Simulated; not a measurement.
# TbBr: a trial structure relaxed

Where does this trial cell of TbBr go when cell and atoms are let free?

Computed with an electronic-structure code (DFT PBE, scalar-relativistic, plane waves, PAW; 4f electrons in the core of a trivalent norm-conserving potential, unless a step's input says otherwise).

1 further run of the same task is left out (it didn't finish).

## 1. The structure to begin with

It takes space group Pm-3m (No. 221, cubic). Conventional cell: a = 3.914 Å, b = 3.914 Å, c = 3.914 Å, α = 90.00°, β = 90.00°, γ = 90.00°. Tb (site symmetry m-3m) is surrounded by 8 Br at 3.39 Å. Br (site symmetry m-3m) is surrounded by 8 Tb at 3.39 Å.

Structure file:

```
CELL_PARAMETERS angstrom
3.91404 0.00000 0.00000
0.00000 3.91404 0.00000
0.00000 0.00000 3.91404
ATOMIC_POSITIONS crystal
Tb 0.50000 0.50000 0.50000
Br 0.00000 0.00000 0.00000
```

Recipe of the guess: species swapped into a database cell of TmIr (Pm-3m, No. 221), with Tb on the Tm sites and Br on the Ir sites. The dimensions are guesses.

## 2. A first look at the guess

File input.yaml:

```yaml
crystal:
  lattice:
    - [3.9140405, 0.0, 0.0]
    - [0.0, 3.9140405, 0.0]
    - [0.0, 0.0, 3.9140405]
  atoms:
    - { symbol: Tb, position: [0.5, 0.5, 0.5] }
    - { symbol: Br, position: [0.0, 0.0, 0.0] }
basis:
  ecutwfc: 690
kpoints:
  mp_grid: { grid: [4, 4, 4] }
hamiltonian:
  xc: pbe
  pseudopotentials:
    kind: paw
    paw: { Tb: "pseudopotentials/pbe/nc/lanthanide_3plus/Tb.nc.paw" }
scf:
  occupations: { method: gaussian, width: 0.1 }
  lower_state_search: "off"
output:
  forces: true
  stress: true
  eigenvalues: true
```

Launch:

```bash
dft run input.yaml --threads 1 --pin off --max-ram 2560MiB --backend cpu --events-out ev --progress --plain --runs-dir out
```

Log, shortened:

```text
[...]
SCF converged after 7 iterations
Free energy (F): -3944.810517 eV
[...]
E sigma→0 (E₀):  -3944.805379 eV
Entropy (-TS):   -0.010276 eV (-5.138 meV/atom)
Fermi energy:    9.505026 eV
[...]
--- Forces (eV/Å), atoms counted from 1 ---
  atom   1  Tb     0.00000000    -0.00000000     0.00000000
  atom   2  Br    -0.00000000     0.00000000     0.00000000
[...]
--- Stress (GPa, compression-positive) ---
       -4.763315       0.000000       0.000000
        0.000000      -4.763315       0.000000
        0.000000       0.000000      -4.763315
  P = ⅓ Tr σ = -4.7633 GPa (-47.633 kbar)
--- Band table (eV; the first three rows and the last of 10) ---
  k-point 0: bands = ["-37.9471", "-14.5337", "-14.5337", "-14.5337", "-7.9431", "4.7747", "4.7747", "4.7747", "7.3419", "8.2168", "8.2168", "11.8905", "11.8905"]
[...]
```

Run time: 2.8 s. Hardware: 1 thread of AMD EPYC (Zen 3), shared host; peak memory 0.31 GiB.

The probe gives pressure -4.8 GPa, largest force 0.00 eV/Å, gap on this mesh none (metal). A cheap, loose relaxation comes first.

## 3. Rough relaxation on the coarse mesh

input.yaml: that of step 2 with these lines changed.

```diff
@@ -24 +24,6 @@
   eigenvalues: true
+relax:
+  adjacent_minimum: "off"
+  f_tol: 0.04
+  max_steps: 70
+  cell: { stress_tol: 0.4 }
```

Launch:

```bash
dft run input.yaml --threads 1 --pin off --max-ram 2560MiB --backend cpu --events-out ev --progress --plain --runs-dir out
```

Log:

```text
Warning: RAYON_NUM_THREADS=1 ignored (pool sized by the plan → 1); use --threads N
Tb: read from a norm-conserving record beside PAW files; such a site has no one-centre terms, and under a hybrid no exact exchange with its core (scaled_semilocal), whatever hamiltonian.pseudopotentials.frozen_core_exchange says
Engine: dft, x86_64-unknown-linux-gnu
Pseudopotentials: kind: paw
Pseudopotential: Tb, nc, valence charge 11, recommended cutoff 680.284656 eV (normal), <dir>
Pseudopotential: Br, paw, valence charge 7, recommended cutoff 420 eV (normal), Br.paw
Functional definition: PBE
  parameter kappa = 0.804
  parameter beta = 0.06672455060314922
  exchange = pbe_x(kappa = kappa, mu = beta*pi^2/3)
  correlation = pbe_c(beta = beta)
Crystal: 2 atoms, lattice volume = 59.962 Å³
Basis set: ecut = 690 eV, 2517 PW (Γ), exchange–correlation on 72×72×72 points (8 copies of the dense FFT grid, shifted against one another)
Bands: 13, of which v1, the nominal top of the filled ones, is band 9 counted from 1 (8 counted from 0)
Symmetry: 48 space group operations
Space group: Pm-3m (ITA 221), of the structure as read, at distance tolerance 3.9e-5 Å
k-points: 10 of 64
Non-local potential: Tb, projectors of the file, l = 0: 2, l = 1: 2, l = 2: 2, l = 3: 1
Non-local potential: Br, projectors of the file, l = 0: 2, l = 1: 2, l = 2: 2
PAW form: soft (Blöchl's): semilocal exchange-correlation on the pseudo side does not see the compensation charge
PAW one-centre angular grid: Br, 110 points (default); XC on 64 Gauss nodes
Initial density: superposition of atomic densities (chi_scale 0.1, normalization cell)
Initial wavefunctions: pseudopotential atomic-orbital guess
Functional: x = pbe(κ = 0.804, μ = 0.2195149727645171), c = pbe(β = 0.06672455060314922)
SCF iter   1: F=—  HF=-3944.788496 eV  |F-HF|=—  |Δ(HF+E_count)|=         —  Δρ=1.33e-2  dr2=5.97e-2  ethr=3.10e-3  ⟨swp⟩=6.6  Hψ=755  notcnv=0
preconditioner: auto → none  [insulator: Δε(μ)=0.206 eV  Ē_g=5.857 eV  σ=0.100 eV  W_gap=0.81  n_scr=6 (ndim 8)  ℏωp=13.6 eV  f_vac=0.000  D(μ)=1.91/eV (n_scr^D=18)  ε∞_Penn≈6.4]
SCF iter   2: F=—  HF=-3944.802741 eV  |F-HF|=—  |Δ(HF+E_count)|=   1.42e-2  Δρ=6.92e-3  dr2=1.51e-2  ethr=3.32e-4  ⟨swp⟩=2.1  Hψ=274  notcnv=0  defer=1
SCF iter   3: F=—  HF=-3944.812552 eV  |F-HF|=—  |Δ(HF+E_count)|=   9.81e-3  Δρ=2.25e-3  dr2=6.98e-3  ethr=8.42e-5  ⟨swp⟩=2.9  Hψ=191  notcnv=0  defer=1
SCF iter   4: F=—  HF=-3944.810506 eV  |F-HF|=—  |Δ(HF+E_count)|=   2.05e-3  Δρ=2.82e-4  dr2=3.37e-5  ethr=3.88e-5  ⟨swp⟩=2.5  Hψ=182  notcnv=0  defer=1
SCF iter   5: F=—  HF=-3944.810517 eV  |F-HF|=—  |Δ(HF+E_count)|=   1.10e-5  Δρ=7.07e-5  dr2=1.49e-6  ethr=1.87e-7  ⟨swp⟩=2.8  Hψ=250  notcnv=0  defer=1
SCF iter   6: F=—  HF=-3944.810517 eV  |F-HF|=—  |Δ(HF+E_count)|=   9.40e-8  Δρ=1.64e-5  dr2=2.05e-7  ethr=8.26e-9  ⟨swp⟩=2.3  Hψ=222  notcnv=0  defer=1
SCF iter   7: F=-3944.810517 eV  HF=-3944.810517 eV  |F-HF|=4.37e-9  |Δ(HF+E_count)|=   7.79e-8  Δρ=2.49e-6  dr2=5.79e-9  ethr=5.56e-10  ⟨swp⟩=8.0  Hψ=717  notcnv=0
SCF 1 converged in 7 iterations: F = -3944.810517 eV  dr2 = 5.79e-9
relax step   1: F+E_penalty+E_count = -3944.81051678 eV  Δ(F+E_penalty+E_count) = +0.000e0 eV  max|allowed force component| = 6.107e-29 eV/Å  Δτ_max = 0.0000 Å  P = -4.763 GPa  Ω = 59.962 Å³  (7 SCF iters, dr2 threshold 1.00e-7 eV, accepted)
Crystal: 2 atoms, lattice volume = 53.305 Å³
Basis set: ecut = 690 eV, 2109 PW (Γ), exchange–correlation on 72×72×72 points (8 copies of the dense FFT grid, shifted against one another)
Initial density: handed on by an earlier stage of this run
Initial wavefunctions: those handed on with the density
iter 1 solved again at ethr=3.94e-4 eV; its pass at ethr=3.10e-3 eV (dr2=7.09e-2 eV) is discarded
SCF iter   1: F=—  HF=-3944.989388 eV  |F-HF|=—  |Δ(HF+E_count)|=         —  Δρ=7.29e-3  dr2=7.10e-2  ethr=3.94e-4  ⟨swp⟩=1.2  Hψ=1006  notcnv=0
preconditioner: auto → none  [metal: Δε(μ)=0.051 eV  Ē_g=6.251 eV  σ=0.100 eV  W_gap=0.27  n_scr=6 (ndim 8)  ℏωp=14.4 eV  f_vac=0.000  D(μ)=4.25/eV (n_scr^D=56)]
SCF iter   2: F=—  HF=-3944.969324 eV  |F-HF|=—  |Δ(HF+E_count)|=   2.01e-2  Δρ=3.27e-3  dr2=8.88e-3  ethr=3.94e-4  ⟨swp⟩=2.9  Hψ=243  notcnv=0
SCF iter   3: F=—  HF=-3944.966650 eV  |F-HF|=—  |Δ(HF+E_count)|=   2.67e-3  Δρ=9.96e-4  dr2=3.91e-4  ethr=4.93e-5  ⟨swp⟩=2.1  Hψ=237  notcnv=0
SCF iter   4: F=—  HF=-3944.966657 eV  |F-HF|=—  |Δ(HF+E_count)|=   6.91e-6  Δρ=1.43e-4  dr2=1.43e-5  ethr=2.17e-6  ⟨swp⟩=2.9  Hψ=237  notcnv=0
SCF iter   5: F=—  HF=-3944.966651 eV  |F-HF|=—  |Δ(HF+E_count)|=   5.83e-6  Δρ=4.64e-5  dr2=1.09e-6  ethr=7.93e-8  ⟨swp⟩=3.0  Hψ=216  notcnv=0
SCF iter   6: F=-3944.966651 eV  HF=-3944.966651 eV  |F-HF|=3.03e-8  |Δ(HF+E_count)|=   2.29e-8  Δρ=8.16e-6  dr2=3.99e-8  ethr=1.11e-9  ⟨swp⟩=7.8  Hψ=796  notcnv=0
SCF 2 converged in 6 iterations: F = -3944.966651 eV  dr2 = 3.99e-8
relax step   2: F+E_penalty+E_count = -3944.96665070 eV  Δ(F+E_penalty+E_count) = -1.561e-1 eV  max|allowed force component| = 6.311e-30 eV/Å  Δτ_max = 0.0000 Å  P = -2.794 GPa  Ω = 53.305 Å³  energy of the carried Pulay correction = +1.660e-4 eV  (6 SCF iters, dr2 threshold 2.00e-7 eV, accepted)
Crystal: 2 atoms, lattice volume = 46.081 Å³
Basis set: ecut = 690 eV, 1863 PW (Γ), exchange–correlation on 72×72×72 points (8 copies of the dense FFT grid, shifted against one another)
iter 1 solved again at ethr=3.78e-4 eV; its pass at ethr=3.10e-3 eV (dr2=6.80e-2 eV) is discarded
SCF iter   1: F=—  HF=-3945.022976 eV  |F-HF|=—  |Δ(HF+E_count)|=         —  Δρ=8.08e-3  dr2=6.85e-2  ethr=3.78e-4  ⟨swp⟩=1.4  Hψ=1024  notcnv=0
preconditioner: auto → none  [insulator: Δε(μ)=0.171 eV  Ē_g=7.017 eV  σ=0.100 eV  W_gap=0.73  n_scr=6 (ndim 8)  ℏωp=15.5 eV  f_vac=0.000  D(μ)=2.13/eV (n_scr^D=18)  ε∞_Penn≈5.9]
SCF iter   2: F=—  HF=-3945.000841 eV  |F-HF|=—  |Δ(HF+E_count)|=   2.21e-2  Δρ=3.07e-3  dr2=4.70e-3  ethr=3.78e-4  ⟨swp⟩=2.7  Hψ=231  notcnv=0
SCF iter   3: F=—  HF=-3944.999645 eV  |F-HF|=—  |Δ(HF+E_count)|=   1.20e-3  Δρ=1.27e-3  dr2=5.21e-4  ethr=2.61e-5  ⟨swp⟩=2.4  Hψ=248  notcnv=0
SCF iter   4: F=—  HF=-3944.999680 eV  |F-HF|=—  |Δ(HF+E_count)|=   3.48e-5  Δρ=1.19e-4  dr2=6.34e-6  ethr=2.89e-6  ⟨swp⟩=2.3  Hψ=218  notcnv=0
SCF iter   5: F=—  HF=-3944.999680 eV  |F-HF|=—  |Δ(HF+E_count)|=   3.59e-7  Δρ=2.47e-5  dr2=1.75e-7  ethr=1.11e-9  ⟨swp⟩=6.3  Hψ=863  notcnv=0
SCF iter   6: F=-3944.999680 eV  HF=-3944.999680 eV  |F-HF|=2.37e-9  |Δ(HF+E_count)|=   9.86e-8  Δρ=3.24e-6  dr2=4.71e-9  ethr=9.73e-10  ⟨swp⟩=2.8  Hψ=513  notcnv=0
SCF 3 converged in 6 iterations: F = -3944.999680 eV  dr2 = 4.71e-9
relax step   3: F+E_penalty+E_count = -3944.99968015 eV  Δ(F+E_penalty+E_count) = -3.303e-2 eV  max|allowed force component| = 7.889e-30 eV/Å  Δτ_max = 0.0000 Å  P = +2.864 GPa  Ω = 46.081 Å³  energy of the carried Pulay correction = +3.700e-4 eV  (6 SCF iters, dr2 threshold 2.00e-7 eV, accepted)
Crystal: 2 atoms, lattice volume = 49.006 Å³
Basis set: ecut = 690 eV, 2007 PW (Γ), exchange–correlation on 72×72×72 points (8 copies of the dense FFT grid, shifted against one another)
iter 1 solved again at ethr=5.78e-5 eV; its pass at ethr=3.10e-3 eV (dr2=1.04e-2 eV) is discarded
SCF iter   1: F=—  HF=-3945.021702 eV  |F-HF|=—  |Δ(HF+E_count)|=         —  Δρ=3.00e-3  dr2=1.07e-2  ethr=5.78e-5  ⟨swp⟩=2.1  Hψ=1026  notcnv=0
preconditioner: auto → none  [insulator: Δε(μ)=0.207 eV  Ē_g=6.936 eV  σ=0.100 eV  W_gap=0.78  n_scr=6 (ndim 8)  ℏωp=15.0 eV  f_vac=0.000  D(μ)=1.94/eV (n_scr^D=18)  ε∞_Penn≈5.7]
SCF iter   2: F=—  HF=-3945.018326 eV  |F-HF|=—  |Δ(HF+E_count)|=   3.38e-3  Δρ=1.23e-3  dr2=8.46e-4  ethr=5.78e-5  ⟨swp⟩=2.2  Hψ=179  notcnv=0
SCF iter   3: F=—  HF=-3945.018101 eV  |F-HF|=—  |Δ(HF+E_count)|=   2.25e-4  Δρ=4.88e-4  dr2=8.86e-5  ethr=4.70e-6  ⟨swp⟩=2.3  Hψ=185  notcnv=0
SCF iter   4: F=—  HF=-3945.018098 eV  |F-HF|=—  |Δ(HF+E_count)|=   2.45e-6  Δρ=5.08e-5  dr2=1.29e-6  ethr=4.92e-7  ⟨swp⟩=2.8  Hψ=232  notcnv=0
SCF iter   5: F=-3945.018098 eV  HF=-3945.018098 eV  |F-HF|=1.79e-9  |Δ(HF+E_count)|=   1.68e-7  Δρ=1.67e-5  dr2=9.89e-8  ethr=1.11e-9  ⟨swp⟩=7.8  Hψ=776  notcnv=0
SCF 4 converged in 5 iterations: F = -3945.018098 eV  dr2 = 9.89e-8
relax step   4: F+E_penalty+E_count = -3945.01809797 eV  Δ(F+E_penalty+E_count) = -1.842e-2 eV  max|allowed force component| = 2.358e-30 eV/Å  Δτ_max = 0.0000 Å  P = -0.580 GPa  Ω = 49.006 Å³  energy of the carried Pulay correction = +2.841e-4 eV  (5 SCF iters, dr2 threshold 2.00e-7 eV, accepted)
Crystal: 2 atoms, lattice volume = 48.347 Å³
Basis set: ecut = 690 eV, 1935 PW (Γ), exchange–correlation on 72×72×72 points (8 copies of the dense FFT grid, shifted against one another)
iter 1 solved again at ethr=3.14e-6 eV; its pass at ethr=3.10e-3 eV (dr2=5.65e-4 eV) is discarded
SCF iter   1: F=—  HF=-3945.019401 eV  |F-HF|=—  |Δ(HF+E_count)|=         —  Δρ=6.88e-4  dr2=5.49e-4  ethr=3.14e-6  ⟨swp⟩=2.7  Hψ=969  notcnv=0
preconditioner: auto → none  [insulator: Δε(μ)=0.192 eV  Ē_g=6.923 eV  σ=0.100 eV  W_gap=0.77  n_scr=6 (ndim 8)  ℏωp=15.1 eV  f_vac=0.000  D(μ)=1.90/eV (n_scr^D=18)  ε∞_Penn≈5.8]
SCF iter   2: F=—  HF=-3945.019223 eV  |F-HF|=—  |Δ(HF+E_count)|=   1.78e-4  Δρ=2.70e-4  dr2=3.92e-5  ethr=3.05e-6  ⟨swp⟩=2.1  Hψ=175  notcnv=0
SCF iter   3: F=—  HF=-3945.019214 eV  |F-HF|=—  |Δ(HF+E_count)|=   9.12e-6  Δρ=1.10e-4  dr2=4.23e-6  ethr=2.18e-7  ⟨swp⟩=2.2  Hψ=180  notcnv=0
SCF iter   4: F=-3945.019214 eV  HF=-3945.019214 eV  |F-HF|=4.43e-8  |Δ(HF+E_count)|=   1.97e-7  Δρ=1.29e-5  dr2=8.34e-8  ethr=1.11e-9  ⟨swp⟩=5.4  Hψ=811  notcnv=0
SCF 5 converged in 4 iterations: F = -3945.019214 eV  dr2 = 8.34e-8
relax step   5: F+E_penalty+E_count = -3945.01921404 eV  Δ(F+E_penalty+E_count) = -1.116e-3 eV  max|allowed force component| = 6.574e-30 eV/Å  Δτ_max = 0.0000 Å  P = +0.060 GPa  Ω = 48.347 Å³  energy of the carried Pulay correction = +3.031e-4 eV  (4 SCF iters, dr2 threshold 2.00e-7 eV, accepted)
Basis set: ecut = 690 eV, 1935 PW (Γ), exchange–correlation on 64×64×64 points (8 copies of the dense FFT grid, shifted against one another)
Initial wavefunctions: pseudopotential atomic-orbital guess (no wavefunctions were taken with the density)
iter 1 solved again at ethr=1.86e-6 eV; its pass at ethr=3.10e-3 eV (dr2=3.35e-4 eV) is discarded
SCF iter   1: F=—  HF=-3945.019042 eV  |F-HF|=—  |Δ(HF+E_count)|=         —  Δρ=4.19e-5  dr2=1.35e-7  ethr=1.86e-6  ⟨swp⟩=3.8  Hψ=1240  notcnv=0
eigensolver tolerance schedule: the retry pair's looser diagonalisation over-reported the residual by 2472.62 of it (diagonalisation noise at an unbounded share of the residual, at the tolerance the schedule requests for it); recorded, not acted on — ethr = c·dr2/N_el stays at c = 1.0e-1
preconditioner: auto → none  [insulator: Δε(μ)=0.195 eV  Ē_g=6.938 eV  σ=0.100 eV  W_gap=0.77  n_scr=6 (ndim 8)  ℏωp=15.1 eV  f_vac=0.000  D(μ)=1.86/eV (n_scr^D=18)  ε∞_Penn≈5.7]
SCF iter   2: F=—  HF=-3945.019043 eV  |F-HF|=—  |Δ(HF+E_count)|=   8.15e-7  Δρ=2.05e-5  dr2=1.71e-8  ethr=7.52e-10  ⟨swp⟩=3.0  Hψ=264  notcnv=0
SCF iter   3: F=—  HF=-3945.019043 eV  |F-HF|=—  |Δ(HF+E_count)|=   1.46e-7  Δρ=5.20e-6  dr2=1.33e-9  ethr=9.51e-11  ⟨swp⟩=2.0  Hψ=212  notcnv=0
SCF iter   4: F=-3945.019043 eV  HF=-3945.019043 eV  |F-HF|=4.46e-11  |Δ(HF+E_count)|=   1.07e-8  Δρ=7.36e-7  dr2=2.41e-10  ethr=7.11e-12  ⟨swp⟩=7.6  Hψ=689  notcnv=0
SCF 6 converged in 4 iterations: F = -3945.019043 eV  dr2 = 2.41e-10
relax step   6: F+E_penalty+E_count = -3945.01904311 eV  Δ(F+E_penalty+E_count) = +1.709e-4 eV  max|allowed force component| = 1.104e-29 eV/Å  Δτ_max = 0.0000 Å  P = +0.060 GPa  Ω = 48.347 Å³  stress off target by 6.03e-2 GPa  SCF on the basis re-selected at this cell (its energy is not comparable with the rows above)  (4 SCF iters)
basis re-selected at this cell: Δ(F+E_penalty+E_count) = +1.709e-4 eV, ΔP = +0.000 GPa vs the last step (what re-selecting the basis moved, of the pressure what is left beyond the Pulay correction that the steps carried, after the strain that the cell walked since its last selection, with what the two solves' SCF thresholds leave and, on support functions, any second-order correction that the steps lacked; it is no measure of the basis error at this ecutwfc). The dense FFT grid was sized anew with the basis: this SCF ran on 32×32×32 points, the steps before it on 36×36×36, so part of this shift can come from that change (see relax.cell in the input reference). This SCF's stress stands 6.03e-2 GPa from its target on what of the cell is left free (relax.cell.stress_tol is 4.00e-1 GPa) and its largest allowed force component is 1.10e-29 eV/Å (relax.f_tol is 4.00e-2 eV/Å): within both
SCF converged after 4 iterations
Free energy (F): -3945.019043 eV
Harris-Foulkes:  -3945.019043 eV  (|F-HF|=4.46e-11)
Internal energy: -3945.009733 eV  (E = F + TS)
E sigma→0 (E₀):  -3945.014388 eV
Entropy (-TS):   -0.009310 eV (-4.655 meV/atom)
Fermi energy:    12.589187 eV
--- Per-component energies (eV) ---
  E_band       = -88.450007
  E_kinetic    = 416.803886
  E_local      = -628.236656  (includes V_loc(G=0)·N_el)
  E_nonlocal   = 101.556474
  E_hartree    = 167.851558
  E_xc         = -558.709963
  E_vxc        = -302.435196  (∫ρ·V_xc dr)
  E_paw        = -2246.920144  (= ΣΔE_a)
  E_vpaw       = -11.841643  (= ΣTr[D̂ρ^β])
  E_aug_tail   = -0.000000  (compensation charges beyond the density's cutoff)
  E_ewald      = -1197.354888
  E_smearing   = -0.009310  (= −TS)
  E_closure    = -0.000000  (closes the sum)
  Σ components = -3945.019043   (vs F -3945.019043, Δ=0.00e0)
--- Forces (eV/Å), atoms counted from 1 ---
  atom   1  Tb     0.00000000    -0.00000000     0.00000000
  atom   2  Br    -0.00000000    -0.00000000    -0.00000000
  max |Σ_I F_I| component: 2.00e-29 eV/Å
--- Stress (GPa, compression-positive) ---
        0.060276       0.000000      -0.000000
        0.000000       0.060276       0.000000
       -0.000000       0.000000       0.060276
  P = ⅓ Tr σ = 0.0603 GPa (0.603 kbar)
--- Band table (eV; the first three rows and the last of 10) ---
  k-point 0: bands = ["-34.4715", "-11.0876", "-11.0876", "-11.0876", "-6.0902", "7.2017", "7.2017", "7.2017", "10.5074", "10.5074", "10.9358", "15.3108", "15.3108"]
  k-point 1: bands = ["-34.4630", "-11.3110", "-11.0686", "-11.0686", "-5.7894", "5.2472", "7.0608", "7.0608", "10.9600", "12.1284", "13.1696", "15.4244", "15.4244"]
  k-point 2: bands = ["-34.4545", "-11.5180", "-11.0494", "-11.0494", "-5.4788", "4.0182", "6.9149", "6.9149", "11.5968", "14.7756", "14.7802", "15.8394", "15.8394"]
  k-point 9: bands = ["-34.4222", "-11.3341", "-11.3341", "-11.3341", "-5.1623", "4.7816", "4.7816", "4.7816", "14.9602", "14.9602", "14.9602", "16.2654", "16.2654"]
--- Relaxed structure (5 steps of the walk, 5 accepted, 1 SCFs on fresh bases) ---
  F+E_penalty+E_count = -3945.01904311 eV   max|allowed force component| = 1.104e-29 eV/Å   (the final SCF, on the basis selected at the relaxed cell)
  cell:  # Å, volume = 48.3468 Å³
    - [3.6429728329322515, 5.8259380817713885e-33, 2.3753135980775907e-33]
    - [5.8259380817713885e-33, 3.6429728329322515, -2.5679065925163143e-34]
    - [3.209883240645393e-34, 2.5679065925163143e-34, 3.6429728329322515]
  atoms:
    - { symbol: Tb, position: [0.49999999999999994, 0.49999999999999994, 0.49999999999999994] }
    - { symbol: Br, position: [-8.939030478359838e-34, -3.5801838645379806e-46, 8.200945392632657e-36] }
```

Run time: 18 s. Hardware: 1 thread of AMD EPYC (Zen 3), shared host; peak memory 0.33 GiB.

The steps of the relaxation:

```csv
step,E - E(step 1) (eV/cell),largest force component (eV/Å),pressure (GPa),volume (Å³)
1,0.0000,0.0000,-4.76,59.96
2,-0.1561,0.0000,-2.79,53.31
3,-0.1892,0.0000,2.86,46.08
4,-0.2076,0.0000,-0.58,49.01
5,-0.2087,0.0000,0.06,48.35
6,-0.2085,0.0000,0.06,48.35
```

Step 1 is the start. Step 6 repeats the geometry before it on a plane-wave basis chosen anew for that cell, so its energy need not be comparable with the rows above.

|  | before | after | change |
| --- | --- | --- | --- |
| a (Å) | 3.914 | 3.643 | -6.9 % |
| b (Å) | 3.914 | 3.643 | -6.9 % |
| c (Å) | 3.914 | 3.643 | -6.9 % |
| volume (Å³/atom) | 29.98 | 24.17 | -19.4 % |
| shortest distance (Å) | 3.390 | 3.155 | -6.9 % |
| space group (0.01 Å) | Pm-3m | Pm-3m | same |

The run keeps the 48 symmetry operations of the start, so it could not have lowered the symmetry.

[end of part 1 of 2]
